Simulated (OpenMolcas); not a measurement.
**X3LYP/aug-pcseg-1 (Cholesky decomposition) run of SiHCl3 (trichlorosilane)**

Aim: the vertical ionisation energy of SiHCl3 (trichlorosilane) at X3LYP/aug-pcseg-1 (Cholesky decomposition), from 2 runs. 

The results are computed with OpenMolcas 26.06.

**The experiment to reproduce.**

NIST CCCBDB quotes, for the gas: dipole moment 0.86 D.

The results are compared with them further down.

**1. The system as given**

The species is SiHCl3 (5 atoms), meant as a singlet with charge 0. As SMILES, `Cl[SiH](Cl)Cl`. The shape is that of a PBE0-D4/def2-TZVP optimisation.

Bond lengths: Cl1–Si2 2.030 Å, Si2–Cl3 2.030 Å, Si2–Cl4 2.030 Å, Si2–H5 1.469 Å. Angles: Cl1–Si2–Cl3 109.5°, Cl1–Si2–Cl4 109.5°, Cl3–Si2–Cl4 109.5°, Cl1–Si2–H5 109.5°, Cl3–Si2–H5 109.4°, Cl4–Si2–H5 109.4°.

**2. The energy at X3LYP/aug-pcseg-1 (Cholesky decomposition)**

job.inp reads:

```
>>> EXPORT MOLCAS_PRINT=2

&GATEWAY
  BasLib = $CurrDir
  Coord
  5
  bohr
  Cl     3.19539460    -1.07984620     1.68540894
  Si    -0.15363473    -0.02398062     0.14256094
  Cl     0.03344815     3.65416341    -0.92840355
  Cl    -0.89954743    -2.21196222    -2.91809618
  H     -2.17566058    -0.33837436     2.01851096
  Basis = aug-pcseg-1
  Group = NoSym

&SEWARD
  High

&SCF
  KSDFT = HYB_GGA_XC_X3LYP
  PrOrbitals = 0
```

The basis set aug-pcseg-1 is read from a file made from the Basis Set Exchange's data (not shown).

Run with:

```
$ export MOLCAS_MEM=1860
$ pymolcas job.inp > job.log
```

The log of the run:

```text
--- Start Module: gateway ---
[...]
--- Stop Module: gateway /rc=_RC_ALL_IS_WELL_ ---
--- Start Module: seward ---
[...]
      Basis functions          117
--- Stop Module: seward /rc=_RC_ALL_IS_WELL_ ---
[...]
--- Start Module: scf ---
[...]
       Convergence after  10 Iterations
[...]
::    Total KS-DFT energy                           -1670.6620019572
[...]
      Total spin, S                                     0.0000000000
[...]
      Total electronic charge=   66.000000
      Total            charge=   -0.000000
[...]
      Dipole Moment (debye):
      Origin of the operator (angstrom)=    0.2963    0.0461   -0.2749
                   X= -6.3088E-01               Y= -9.8286E-02               Z=  5.8538E-01           Total=  8.6622E-01
      Quadrupole Moment (debye*angstrom):
[...]
--- Stop Module: scf /rc=_RC_ALL_IS_WELL_ ---
[...]
```

Wall time 18 s (1 thread of Arm Neoverse V1, shared host); peak memory 0.095 GiB.

**3. The doublet cation at the same level**

job.input reads:

```
* Cl3HSi Kohn-Sham DFT
>>> EXPORT MOLCAS_PRINT=2
&GATEWAY
BasLib=$CurrDir
Coord
5
bohr
Cl     3.19539460    -1.07984620     1.68540894
Si    -0.15363473    -0.02398062     0.14256094
Cl     0.03344815     3.65416341    -0.92840355
Cl    -0.89954743    -2.21196222    -2.91809618
H     -2.17566058    -0.33837436     2.01851096
Basis=aug-pcseg-1
Group=NoSym
&SEWARD
High
&SCF
UHF
Charge=1
Spin=2
KSDFT=HYB_GGA_XC_X3LYP
PrOrbitals=0
```

The basis set aug-pcseg-1 is read from a file made from the Basis Set Exchange's data (not shown).

Run with:

```
$ export MOLCAS_MEM=1860
$ pymolcas job.input > job.log
```

The log of the run:

```text
--- Start Module: gateway ---
[...]
--- Stop Module: gateway /rc=_RC_ALL_IS_WELL_ ---
--- Start Module: seward ---
[...]
      Basis functions          117
--- Stop Module: seward /rc=_RC_ALL_IS_WELL_ ---
[...]
--- Start Module: scf ---
[...]
       Convergence after  19 Iterations
[...]
::    Total KS-DFT energy                           -1670.2433615052
[...]
      Total spin, S                                     0.5025117590
[...]
      Total electronic charge=   65.000000
      Total            charge=    1.000000
[...]
      Dipole Moment (debye):
      Origin of the operator (angstrom)=    0.2963    0.0461   -0.2749
                   X= -5.6572E-01               Y= -8.8081E-02               Z=  5.2487E-01           Total=  7.7671E-01
      Center of Charge (angstrom)
[...]
--- Stop Module: scf /rc=_RC_ALL_IS_WELL_ ---
[...]
```

Wall time 46 s (1 thread of Arm Neoverse V1, shared host); peak memory 0.095 GiB.

**4. Summary of results**

Level: X3LYP/aug-pcseg-1 (Cholesky decomposition).

| quantity | value |
| --- | --- |
| singlet SiHCl3: total energy | -1670.66200 Eh |
| singlet SiHCl3: dipole moment | 0.87 D |
| singlet SiHCl3: HOMO energy | -9.21 eV |
| singlet SiHCl3: LUMO energy | -0.59 eV |
| singlet SiHCl3: HOMO–LUMO gap | 8.61 eV |
| doublet cation: total energy | -1670.24336 Eh |
| doublet cation: HOMO energy (highest over α and β) | -15.14 eV |
| doublet cation: LUMO energy (lowest over α and β) | -13.60 eV |
| doublet cation: ⟨S²⟩ | 0.755 |
| vertical ionisation energy (to the doublet cation) | 11.392 eV |

**Reading.** The vertical ionisation energy comes to 11.39 eV (1099 kJ/mol). The negative HOMO energy of the first species, 9.21 eV, lies 2.18 eV below that difference. Mulliken charges (singlet SiHCl3) run from -0.51 on Cl1 to +1.55 on Si2; in a basis this large or diffuse they mean little. At X3LYP/aug-pcseg-1: The measured dipole moment is 0.86 D (NIST CCCBDB); the computed value is within 0.01 D. Mulliken charges (doublet cation) run from -0.23 on Cl1 to +1.60 on Si2; in a basis this large or diffuse they mean little.
